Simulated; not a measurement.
# SiGeO (singlet): correlated methods under varied settings

What do other methods and options give for SiGeO (singlet) at this geometry, and how long do they take?

Computed with an electronic-structure code, Gaussian basis. Level: the settings change from run to run.

20 further runs of the same task are left out: 13 that didn't finish, 7 set aside as unsound or not needed.

**1. The geometry**

The geometry is a PBE0/def2-TZVP stationary point (not a proven minimum). No spin-orbit coupling is included. The filled d shell of Ge may be among the frozen orbitals whatever the setting's name suggests; the logs give the count.

3 atoms, charge 0, spin multiplicity 1.

Atoms are counted from 1 here; the program's logs count them from 0.

Bond lengths: Ge1–Si2 2.341 Å, Si2–O3 1.517 Å. Angles: Ge1–Si2–O3 180.0°.

**2. CCSD on RHF/cc-pVDZ**

The input, in.yaml:

```yaml
crystal:
  periodic: [false, false, false]
  atoms:
    - {symbol: Ge, position_ang: [0.000000, 0.000000, 2.066200]}
    - {symbol: Si, position_ang: [0.000000, 0.000000, -0.274500]}
    - {symbol: O, position_ang: [0.000000, 0.000000, -1.791700]}
basis:
  gaussian: {orbitals: cc-pVDZ, fitting: {mean_field: def2-universal-jkfit}}
magnetization: {spin_polarized: false}
hamiltonian: {pseudopotentials: {relativity: scalar}}
correlation: {method: ccsd, electrons: outside_noble_gas}
scf: {omitted_lower_state_checks: [cluster_reference]}
```

On the command line:

```console
dft run in.yaml --threads 1 --pin off --events-out ev --progress --plain --max-ram 2393MiB
```

Log (excerpt; [...] marks lines left out):

```text
Functional definition: HF
  name "HF"
  cite "Fock, Z. Phys. 61, 126 (1930) doi:10.1007/BF01340294"
  parent pbe
[...]
471 factors; integrals over basis functions are off by at most 9.0e-2 eV
[...]
mean field -66851.68181984 eV, -2456.7539931816 hartree, gradient 1.5e-6 eV, S^2 0.000000; 2 other end points of the search recorded, 0 dependent functions left out; unrestricted orbitals would lower it
20 core orbitals not correlated: weight in the atoms' cores, before any rotation towards them, 1.000 or more for the frozen orbitals, at most 0.000 for the correlated occupied ones
reference -66851.68181984 eV, -2456.7539931816 hartree; 7, 7 occupied and 32, 32 virtual orbitals, 471 factors
second order -9.36238032 eV of doubles, -0.00000000 eV of singles
cycle   1  -9.21398652 eV  change    1.5e-1 eV  update   1.6e-1
[...]
cycle  16  -9.86264947 eV  change   -6.3e-7 eV  update   3.5e-6
Total energy: -66861.54446931 eV, -2457.1164388645 hartree
Relativity: scalar
Checks for a lower state left out: cluster_reference
```

Wall time 1 s (1 thread of Arm Neoverse V1, shared host).

From the report: correlation -9.8626 eV; T1 0.031; largest double amplitude 0.13.

**3. CCSD on RHF/cc-pVDZ**

The input, in.yaml:

```yaml
crystal:
  periodic: [false, false, false]
  atoms:
    - {symbol: Ge, position_ang: [0.000000, 0.000000, 2.066200]}
    - {symbol: Si, position_ang: [0.000000, 0.000000, -0.274500]}
    - {symbol: O, position_ang: [0.000000, 0.000000, -1.791700]}
basis:
  gaussian: {orbitals: cc-pVDZ}
magnetization: {spin_polarized: false}
correlation: {method: ccsd, electrons: outside_noble_gas, diis_vectors: 2}
scf: {lower_state_search: off}
```

Launched as before.

Log (excerpt; [...] marks lines left out):

```text
Functional definition: HF
  name "HF"
  cite "Fock, Z. Phys. 61, 126 (1930) doi:10.1007/BF01340294"
  parent pbe
[...]
643 factors; integrals over basis functions are off by at most 6.4e-4 eV
[...]
mean field -66369.80024374 eV, -2439.0451718911 hartree, gradient 1.6e-6 eV, S^2 0.000000; 0 other end points of the search recorded, 0 dependent functions left out
20 core orbitals not correlated: weight in the atoms' cores, before any rotation towards them, 1.000 or more for the frozen orbitals, at most 0.000 for the correlated occupied ones
reference -66369.80024374 eV, -2439.0451718911 hartree; 7, 7 occupied and 32, 32 virtual orbitals, 643 factors
second order -9.35286698 eV of doubles, -0.00000000 eV of singles
cycle   1  -9.20933396 eV  change    1.4e-1 eV  update   1.6e-1
[...]
cycle  21  -9.85776175 eV  change   -6.4e-6 eV  update   1.2e-5
Total energy: -66379.65800549 eV, -2439.4074379536 hartree
Checks for a lower state left out: stability, starts, cluster_reference, orbital_swaps, neighbouring_geometries, increment
```

Wall time 0.99 s (1 thread of Arm Neoverse V1, shared host).

From the report: correlation -9.8578 eV; T1 0.031; largest double amplitude 0.13.

**4. BCCD(T)/cc-pVDZ**

in.yaml: that of step 3 with these lines changed.

```diff
@@ -9,3 +9,4 @@
 magnetization: {spin_polarized: false}
-correlation: {method: ccsd, electrons: outside_noble_gas, diis_vectors: 2}
-scf: {lower_state_search: off}
+hamiltonian: {xc: {name: PBE}}
+correlation: {method: bccd_t, electrons: outside_noble_gas}
+output: {forces: true}
```

The command is unchanged.

Log (excerpt; [...] marks lines left out):

```text
Functional definition: PBE
  name "PBE"
  cite "Perdew, Burke & Ernzerhof, Phys. Rev. Lett. 77, 3865 (1996) doi:10.1103/PhysRevLett.77.3865"
  parent pbe
[...]
643 factors; integrals over basis functions are off by at most 6.4e-4 eV
[...]
mean field -66425.41074374 eV, -2441.0888200718 hartree, gradient 1.4e-6 eV, S^2 0.000000; 3 other end points of the search recorded, 0 dependent functions left out; unrestricted orbitals would lower it
unrestricted determinant -66370.74077883 eV, -2439.0797359181 hartree, S^2 1.0186
20 core orbitals not correlated: weight in the atoms' cores, before any rotation towards them, 0.999 or more for the frozen orbitals, at most 0.000 for the correlated occupied ones
reference -66368.57741397 eV, -2439.0002337257 hartree; 7, 7 occupied and 32, 32 virtual orbitals, 643 factors
second order -10.55790330 eV of doubles, -0.71758805 eV of singles
cycle   1  -9.51483344 eV  change     1.7e0 eV  update   2.4e-1
[...]
cycle  18  -10.65728476 eV  change   -8.3e-7 eV  update   7.0e-7
perturbative correction -0.56236967 eV, -0.0206667043 hartree
[...]
Total energy: -66379.79706840 eV, -2439.4125484214 hartree
Atom 0 at     0.000000     0.000000     2.066200 Å, force    -0.000000    -0.000000     0.487652 eV/Å
Atom 1 at     0.000000     0.000000    -0.274500 Å, force    -0.000000     0.000000     2.048761 eV/Å
Atom 2 at     0.000000     0.000000    -1.791700 Å, force    -0.000000     0.000000    -2.536413 eV/Å
Dipole moment:     0.000000    -0.000000     0.553940 e Å
```

It took 8 s on 1 thread of Arm Neoverse V1, shared host.

From the report: correlation -11.2197 eV; largest double amplitude 0.13.

**5. HF/STO-3G**

The input, in.yaml:

```yaml
crystal:
  periodic: [false, false, false]
  atoms:
    - {symbol: Ge, position_ang: [0.000000, 0.000000, 2.066200]}
    - {symbol: Si, position_ang: [0.000000, 0.000000, -0.274500]}
    - {symbol: O, position_ang: [0.000000, 0.000000, -1.791700]}
basis:
  gaussian: {orbitals: STO-3G}
magnetization: {spin_polarized: true, initial_magnetization: 0}
hamiltonian: {xc: hf}
scf: {lower_state_search: off}
output: {orbitals: {seedname: orbitals}}
```

The command is unchanged.

Log:

```text
Functional definition: HF
  name "HF"
  cite "Fock, Z. Phys. 61, 126 (1930) doi:10.1007/BF01340294"
  parent pbe
  exchange = exact_x
  correlation = 0
these checks for a lower state are left out or cut short: stability, starts, cluster_reference, orbital_swaps, neighbouring_geometries, increment
340 factors; integrals over basis functions are off by at most 2.9e-5 eV
mean field evaluation 1: about -65601.2887 eV, gradient 2.4e1 eV
mean field evaluation 2: about -65601.3049 eV, gradient 2.4e1 eV
mean field evaluation 4: about -65606.3228 eV, gradient 2.2e0 eV
mean field evaluation 8: about -65606.3901 eV, gradient 3.5e-3 eV
mean field -65606.38903266 eV, -2410.9903273425 hartree, gradient 3.4e-6 eV, S^2 0.000000; 0 other end points of the search recorded, 0 dependent functions left out
reference -65606.38903266 eV, -2410.9903273425 hartree; 27, 27 occupied and 5, 5 virtual orbitals, 340 factors
Total energy: -65606.38903266 eV, -2410.9903273425 hartree
Checks for a lower state left out: stability, starts, cluster_reference, orbital_swaps, neighbouring_geometries, increment
```

Wall time 0.18 s (1 thread of Arm Neoverse V1, shared host).

From the report: ⟨S²⟩ of the determinant 0.000 (pure singlet: 0.00).

**6. CISD/def2-mTZVP**

The input, in.yaml:

```yaml
crystal:
  periodic: [false, false, false]
  atoms:
    - {symbol: Ge, position_ang: [0.000000, 0.000000, 2.066200]}
    - {symbol: Si, position_ang: [0.000000, 0.000000, -0.274500]}
    - {symbol: O, position_ang: [0.000000, 0.000000, -1.791700]}
basis:
  gaussian: {orbitals: def2-mTZVP}
correlation: {active_space: {ras: {orbitals: [7, 0, 55], electrons: 14, max_holes: 2, max_particles: 2}, fixed_orbitals: true}}
```

Same command.

Log:

```text
Functional definition: HF
  name "HF"
  cite "Fock, Z. Phys. 61, 126 (1930) doi:10.1007/BF01340294"
  parent pbe
  exchange = exact_x
  correlation = 0
729 factors; integrals over basis functions are off by at most 9.0e-4 eV
mean field evaluation 1: about -66365.6277 eV, gradient 5.0e1 eV
mean field evaluation 2: about -66365.6361 eV, gradient 5.0e1 eV
mean field evaluation 4: about -66371.4675 eV, gradient 4.4e0 eV
mean field evaluation 8: about -66371.5706 eV, gradient 4.8e-1 eV
mean field evaluation 16: about -66371.1744 eV, gradient 7.8e0 eV
mean field -66371.57164473 eV, -2439.1102696766 hartree, gradient 1.4e-6 eV, S^2 0.000000; 2 other end points of the search recorded, 0 dependent functions left out
reference -66371.57164473 eV, -2439.1102696766 hartree; 27, 27 occupied and 55, 55 virtual orbitals, 729 factors
state -66380.57004571 eV, -2439.4409548136 hartree
Total energy: -66380.57004571 eV, -2439.4409548136 hartree
```

Wall time 4.4 s (1 thread of Arm Neoverse V1, shared host).

From the report: 56,986 determinants.

**7. CCSD on RHF/aug-cc-pVDZ**

The input, in.yaml:

```yaml
crystal:
  periodic: [false, false, false]
  atoms:
    - {symbol: Ge, position_ang: [0.000000, 0.000000, 2.066200]}
    - {symbol: Si, position_ang: [0.000000, 0.000000, -0.274500]}
    - {symbol: O, position_ang: [0.000000, 0.000000, -1.791700]}
basis:
  gaussian: {orbitals: aug-cc-pVDZ}
magnetization: {spin_polarized: false}
correlation: {method: ccsd, electrons: valence, diis_vectors: 1}
scf: {lower_state_search: full}
output: {forces: true}
```

Launched as before.

Log (excerpt; [...] marks lines left out):

```text
Functional definition: HF
  name "HF"
  cite "Fock, Z. Phys. 61, 126 (1930) doi:10.1007/BF01340294"
  parent pbe
[...]
909 factors; integrals over basis functions are off by at most 1.0e-3 eV
[...]
mean field -66370.18749135 eV, -2439.0594029783 hartree, gradient 3.3e-6 eV, S^2 0.000000; 4 other end points of the search recorded, 0 dependent functions left out; unrestricted orbitals would lower it
15 core orbitals not correlated: weight in the atoms' cores, before any rotation towards them, 1.000 or more for the frozen orbitals, at most 0.000 for the correlated occupied ones
reference -66370.18749135 eV, -2439.0594029783 hartree; 12, 12 occupied and 59, 59 virtual orbitals, 909 factors
second order -10.36934632 eV of doubles, -0.00000000 eV of singles
cycle   1  -10.18068760 eV  change    1.9e-1 eV  update   1.6e-1
[...]
cycle  33  -10.82805300 eV  change   -7.6e-7 eV  update   3.1e-6
[...]
Total energy: -66381.01554435 eV, -2439.4573265865 hartree
Atom 0 at     0.000000     0.000000     2.066200 Å, force    -0.000000    -0.000000     0.460192 eV/Å
Atom 1 at     0.000000     0.000000    -0.274500 Å, force     0.000000     0.000000     1.750293 eV/Å
Atom 2 at     0.000000     0.000000    -1.791700 Å, force    -0.000000    -0.000000    -2.210485 eV/Å
Dipole moment:     0.000000    -0.000000     0.749502 e Å
```

Run time: 20 s. Hardware: 1 thread of Arm Neoverse V1, shared host; peak memory 0.29 GiB.

From the report: correlation -10.8281 eV; T1 0.022; largest double amplitude 0.12.

**8. CCSD on UHF/cc-pVDZ**

The input, in.yaml:

```yaml
crystal:
  periodic: [false, false, false]
  atoms:
    - {symbol: Ge, position_ang: [0.000000, 0.000000, 2.066200]}
    - {symbol: Si, position_ang: [0.000000, 0.000000, -0.274500]}
    - {symbol: O, position_ang: [0.000000, 0.000000, -1.791700]}
basis:
  gaussian: {orbitals: cc-pVDZ, fitting: {mean_field: def2-universal-jkfit}}
magnetization: {spin_polarized: true, initial_magnetization: 0}
correlation: {method: ccsd, electrons: outside_noble_gas}
accuracy: high
```

Same command.

Log (excerpt; [...] marks lines left out):

```text
Functional definition: HF
  name "HF"
  cite "Fock, Z. Phys. 61, 126 (1930) doi:10.1007/BF01340294"
  parent pbe
[...]
471 factors; integrals over basis functions are off by at most 9.0e-2 eV
[...]
mean field -66370.73798524 eV, -2439.0796332554 hartree, gradient 1.5e-8 eV, S^2 1.018571; 10 other end points of the search recorded, 0 dependent functions left out
determinant -66370.73798524 eV, -2439.0796332554 hartree, with singles and doubles -66380.19357221 eV, -2439.4271196675 hartree
determinant -66369.79801679 eV, -2439.0450900523 hartree, with singles and doubles -66379.65151072 eV, -2439.4071992753 hartree
determinant -66367.89305786 eV, -2438.9750841027 hartree, with singles and doubles -66377.32944641 eV, -2439.3218649856 hartree
determinant -66370.73798524 eV, -2439.0796332554 hartree, with singles and doubles -66380.20875227 eV, -2439.4276775246 hartree
determinant -66369.79801679 eV, -2439.0450900523 hartree, with singles and doubles -66379.65719252 eV, -2439.4074080773 hartree
20 core orbitals not correlated: weight in the atoms' cores, before any rotation towards them, 1.000 or more for the frozen orbitals, at most 0.000 for the correlated occupied ones
reference -66370.73798524 eV, -2439.0796332554 hartree; 7, 7 occupied and 32, 32 virtual orbitals, 471 factors
second order -9.00157833 eV of doubles, -0.00000000 eV of singles
cycle   1  -9.47077500 eV  change   -8.0e-6 eV  update   3.8e-6
[...]
cycle  16  -9.47077529 eV  change   1.8e-10 eV  update  6.2e-10
WARN: the results are in doubt because among natural orbitals full CI differs from the method by +0.489 eV
Total energy: -66380.20876052 eV, -2439.4276778276 hartree
In doubt: among natural orbitals full CI differs from the method by +0.489 eV
```

It took 32 s on 1 thread of Arm Neoverse V1, shared host.

From the report: ⟨S²⟩ of the determinant 1.019 (pure singlet: 0.00); correlation -9.4708 eV; T1 0.030; largest double amplitude 0.14. The determinant is far from a pure spin state, so its energy mixes those of several spin states (harmless only where they are near-degenerate, as at dissociation). The program marks this result as in doubt; its last lines say why.

**9. CCSD(T) on UHF/6-31G**

The input, in.yaml:

```yaml
crystal:
  periodic: [false, false, false]
  atoms:
    - {symbol: Ge, position_ang: [0.000000, 0.000000, 2.066200]}
    - {symbol: Si, position_ang: [0.000000, 0.000000, -0.274500]}
    - {symbol: O, position_ang: [0.000000, 0.000000, -1.791700]}
basis:
  gaussian: {orbitals: 6-31G}
magnetization: {spin_polarized: true, initial_magnetization: 0}
correlation: {method: ccsd_t, electrons: outside_noble_gas}
scf: {omitted_lower_state_checks: [cluster_reference]}
```

Launched as before.

Log (excerpt; [...] marks lines left out):

```text
Functional definition: HF
  name "HF"
  cite "Fock, Z. Phys. 61, 126 (1930) doi:10.1007/BF01340294"
  parent pbe
[...]
466 factors; integrals over basis functions are off by at most 2.5e-4 eV
[...]
mean field -66359.49140692 eV, -2438.6663291255 hartree, gradient 1.7e-6 eV, S^2 1.011118; 11 other end points of the search recorded, 0 dependent functions left out
20 core orbitals not correlated: weight in the atoms' cores, before any rotation towards them, 0.999 or more for the frozen orbitals, at most 0.000 for the correlated occupied ones
reference -66359.49140692 eV, -2438.6663291255 hartree; 7, 7 occupied and 24, 24 virtual orbitals, 466 factors
second order -6.35332757 eV of doubles, -0.00000000 eV of singles
cycle   1  -5.74232785 eV  change    6.1e-1 eV  update   1.8e-1
[...]
cycle  16  -6.43416595 eV  change    6.2e-6 eV  update   7.1e-6
perturbative correction -0.39922968 eV, -0.0146714201 hartree
WARN: the results are in doubt because among natural orbitals full CI differs from the method by +0.612 eV
Total energy: -66366.32480255 eV, -2438.9174517832 hartree
In doubt: among natural orbitals full CI differs from the method by +0.612 eV
Checks for a lower state left out: cluster_reference
```

It took 9.5 s on 1 thread of Arm Neoverse V1, shared host.

From the report: ⟨S²⟩ of the determinant 1.011 (pure singlet: 0.00); correlation -6.8334 eV; T1 0.032; largest double amplitude 0.24. The determinant is far from a pure spin state, so its energy mixes those of several spin states (harmless only where they are near-degenerate, as at dissociation). Mind the lines of doubt at the end of the log.

**10. CCSD on UHF/cc-pVDZ**

The input, in.yaml:

```yaml
crystal:
  periodic: [false, false, false]
  atoms:
    - {symbol: Ge, position_ang: [0.000000, 0.000000, 2.066200]}
    - {symbol: Si, position_ang: [0.000000, 0.000000, -0.274500]}
    - {symbol: O, position_ang: [0.000000, 0.000000, -1.791700]}
basis:
  gaussian: {orbitals: cc-pVDZ, fitting: {mean_field: def2-universal-jkfit}}
magnetization: {spin_polarized: true, initial_magnetization: 0}
correlation: {method: ccsd, electrons: outside_noble_gas}
```

Launched as before.

Log (excerpt; [...] marks lines left out):

```text
Functional definition: HF
  name "HF"
  cite "Fock, Z. Phys. 61, 126 (1930) doi:10.1007/BF01340294"
  parent pbe
[...]
471 factors; integrals over basis functions are off by at most 9.0e-2 eV
[...]
mean field -66370.73798506 eV, -2439.0796332489 hartree, gradient 2.4e-6 eV, S^2 1.018571; 8 other end points of the search recorded, 0 dependent functions left out
determinant -66370.73798506 eV, -2439.0796332489 hartree, with singles and doubles -66380.19357200 eV, -2439.4271196599 hartree
determinant -66369.79801662 eV, -2439.0450900459 hartree, with singles and doubles -66379.65151051 eV, -2439.4071992676 hartree
determinant -66367.89305765 eV, -2438.9750840950 hartree, with singles and doubles -66377.32944620 eV, -2439.3218649780 hartree
determinant -66370.73798506 eV, -2439.0796332489 hartree, with singles and doubles -66380.20875197 eV, -2439.4276775135 hartree
determinant -66369.79801662 eV, -2439.0450900459 hartree, with singles and doubles -66379.65719236 eV, -2439.4074080717 hartree
20 core orbitals not correlated: weight in the atoms' cores, before any rotation towards them, 1.000 or more for the frozen orbitals, at most 0.000 for the correlated occupied ones
reference -66370.73798506 eV, -2439.0796332489 hartree; 7, 7 occupied and 32, 32 virtual orbitals, 471 factors
second order -9.00157830 eV of doubles, -0.00000000 eV of singles
cycle   1  -9.47077498 eV  change   -8.1e-6 eV  update   3.8e-6
WARN: the results are in doubt because among natural orbitals full CI differs from the method by +0.489 eV
Total energy: -66380.20876004 eV, -2439.4276778099 hartree
In doubt: among natural orbitals full CI differs from the method by +0.489 eV
```

It took 35 s on 1 thread of Arm Neoverse V1, shared host.

From the report: ⟨S²⟩ of the determinant 1.019 (pure singlet: 0.00); correlation -9.4708 eV; T1 0.030; largest double amplitude 0.14. The determinant is far from a pure spin state, so its energy mixes those of several spin states (harmless only where they are near-degenerate, as at dissociation). Mind the lines of doubt at the end of the log.

**11. All runs side by side**

 † marks a result that the program doubts.

| level | correlated | functions | energy (eV) | time |
| --- | --- | --- | --- | --- |
| CCSD on RHF/cc-pVDZ (relativity set) | outside noble gas | 59 | -66861.5445 | 1 s |
| CCSD on RHF/cc-pVDZ | outside noble gas | 59 | -66379.6580 | 0.99 s |
| BCCD(T)/cc-pVDZ (on PBE orbitals) | outside noble gas | 59 | -66379.7971 | 8 s |
| HF/STO-3G |  | 32 | -65606.3890 | 0.18 s |
| CISD/def2-mTZVP | outside noble gas | 82 | -66380.5700 | 4.4 s |
| CCSD on RHF/aug-cc-pVDZ | valence | 86 | -66381.0155 | 20 s |
| CCSD on UHF/cc-pVDZ † | outside noble gas | 59 | -66380.2088 | 32 s |
| CCSD(T) on UHF/6-31G † | outside noble gas | 51 | -66366.3248 | 9.5 s |
| CCSD on UHF/cc-pVDZ † | outside noble gas | 59 | -66380.2088 | 35 s |

**12. Summary of results**

| quantity | value |
| --- | --- |
| runs | 9 |
| quickest | HF/STO-3G, 0.18 s |
| slowest | CCSD on UHF/cc-pVDZ †, 35 s |

What this shows: Total energies in different bases, with other cores or another treatment of relativity can't be set against each other. CCSD on UHF/cc-pVDZ † took 195 times as long as HF/STO-3G; the jobs differ in more than the method.
